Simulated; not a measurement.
This script for an equation of state with a fit of KPtO3, space group Pm-3m with the Python package of the program (0.2.0) holds a mistake.

`eos_kpto3.py`:
```python
import dft
from ase.eos import EquationOfState
from ase.units import GPa
import numpy as np

FUNCTIONAL = "r2scan"
CUTOFF_EV = 530
SMEARING = "fixed"
SCF_TOL = 1e-08
MAX_ITERATIONS = 65
KMESH = (6, 6, 6)

VECTORS = np.array([
    [4.046411, 0.0, 0.0],
    [0.0, 4.046411, 0.0],
    [0.0, 0.0, 4.046411],
])
SITES = [
    ("K", (0.5, 0.5, 0.5)),
    ("Pt", (0.0, 0.0, 0.0)),
    ("O", (0.0, 0.5, 0.0)),
    ("O", (0.5, 0.0, 0.0)),
    ("O", (0.0, 0.0, 0.5)),
]


def crystal_on(cell):
    crystal = dft.Crystal(lattice=dft.Lattice.of(cell))
    for symbol, position in SITES:
        crystal = crystal.atom(symbol, position)
    return crystal

volumes, energies = [], []
for scale in np.linspace(0.92, 1.08, 7):
    cell = VECTORS * scale ** (1 / 3)
    job = (
        crystal_on(cell).calculation()
        .functional(FUNCTIONAL)
        .basis(CUTOFF_EV)
        .occupations(SMEARING)
        .scf(tolerance=SCF_TOL, max_iterations=MAX_ITERATIONS)
        .kpoints(*KMESH)
    )
    summary = job.run().report
    volumes.append(abs(np.linalg.det(cell)) / len(SITES))
    energies.append(summary["free_energy_ev"] / len(SITES))
    print(f"V = {volumes[-1]:8.4f} A^3/atom  F = {energies[-1]:.5f} eV/atom")

eos = EquationOfState(volumes, energies, eos="birchmurnaghan")
v0, e0, bulk = eos.fit()
print(f"V0 = {v0:.4f} A^3/atom, E0 = {e0:.5f} eV/atom, B = {bulk / GPa:.1f} GPa")
eos.plot("eos.png")
```

```console
$ python eos_kpto3.py
Traceback (most recent call last):
  File "eos_kpto3.py", line 44, in <module>
    summary = job.run().report
              ~~~~~~~^^
  ...
dft.RefusalError: inconsistent input (scf.occupations.method, magnetization): a σ = 0 step fill (method: fixed, or a smearing width below the step floor) cannot realise an odd electron count (45) without a locked total moment — the per-k integer fill puts the same N_el/2 bands in each spin channel; set magnetization.spin_polarized: true with magnetization.spin_locking.lock_magnetization: hard and an odd magnetization.initial_magnetization (the unpaired electron then fills one channel), or use a smearing method with a finite width, such as fermi_dirac
$ echo $?
1
```
(Library frames cut from the traceback.)

Find the fault and give the corrected script.

The fault: fixed occupations with an odd electron count and no spin, which leaves one band half filled. Mended:

The script, `eos_kpto3.py`:
```python
import dft
from ase.eos import EquationOfState
from ase.units import GPa
import numpy as np

FUNCTIONAL = "r2scan"
CUTOFF_EV = 530
SMEARING = "Marzari-Vanderbilt"
SCF_TOL = 1e-08
MAX_ITERATIONS = 65
KMESH = (6, 6, 6)

VECTORS = np.array([
    [4.046411, 0.0, 0.0],
    [0.0, 4.046411, 0.0],
    [0.0, 0.0, 4.046411],
])
SITES = [
    ("K", (0.5, 0.5, 0.5)),
    ("Pt", (0.0, 0.0, 0.0)),
    ("O", (0.0, 0.5, 0.0)),
    ("O", (0.5, 0.0, 0.0)),
    ("O", (0.0, 0.0, 0.5)),
]


def crystal_on(cell):
    crystal = dft.Crystal(lattice=dft.Lattice.of(cell))
    for symbol, position in SITES:
        crystal = crystal.atom(symbol, position)
    return crystal

volumes, energies = [], []
for scale in np.linspace(0.92, 1.08, 7):
    cell = VECTORS * scale ** (1 / 3)
    job = (
        crystal_on(cell).calculation()
        .functional(FUNCTIONAL)
        .basis(CUTOFF_EV)
        .occupations(SMEARING)
        .scf(tolerance=SCF_TOL, max_iterations=MAX_ITERATIONS)
        .kpoints(*KMESH)
    )
    summary = job.run().report
    volumes.append(abs(np.linalg.det(cell)) / len(SITES))
    energies.append(summary["free_energy_ev"] / len(SITES))
    print(f"V = {volumes[-1]:8.4f} A^3/atom  F = {energies[-1]:.5f} eV/atom")

eos = EquationOfState(volumes, energies, eos="birchmurnaghan")
v0, e0, bulk = eos.fit()
print(f"V0 = {v0:.4f} A^3/atom, E0 = {e0:.5f} eV/atom, B = {bulk / GPa:.1f} GPa")
eos.plot("eos.png")
```

The mended script runs so:

```console
$ python eos_kpto3.py
V =  12.1907 A^3/atom  F = -3156.09286 eV/atom
V =  12.5440 A^3/atom  F = -3156.09556 eV/atom
V =  12.8974 A^3/atom  F = -3156.08944 eV/atom
V =  13.2507 A^3/atom  F = -3156.07504 eV/atom
V =  13.6041 A^3/atom  F = -3156.05393 eV/atom
V =  13.9574 A^3/atom  F = -3156.02785 eV/atom
V =  14.3108 A^3/atom  F = -3155.99766 eV/atom
V0 = 12.4695 A^3/atom, E0 = -3156.09604 eV/atom, B = 159.2 GPa
```

Reading the output:
- Absolute energies stand on the zero of these potentials, so only differences at equal settings mean something.
- The cell holds an odd number of electrons and is run without spin, so a magnetic state may lie lower.
- For a metal this k-point mesh is coarse: on a finer one energies can move by several to tens of meV an atom and pressures by half a GPa or more, differences at one mesh by less.
- Spin-orbit coupling, which matters for elements this heavy, is left out.
- The structure comes from a database of computed cells and needn't be a stable or known phase.
- It ran for 33 s on 1 thread of Arm Neoverse V2 (shared host), peak memory 0.54 GiB.

(Lines on the test bed's own set-up are left out of the output.)
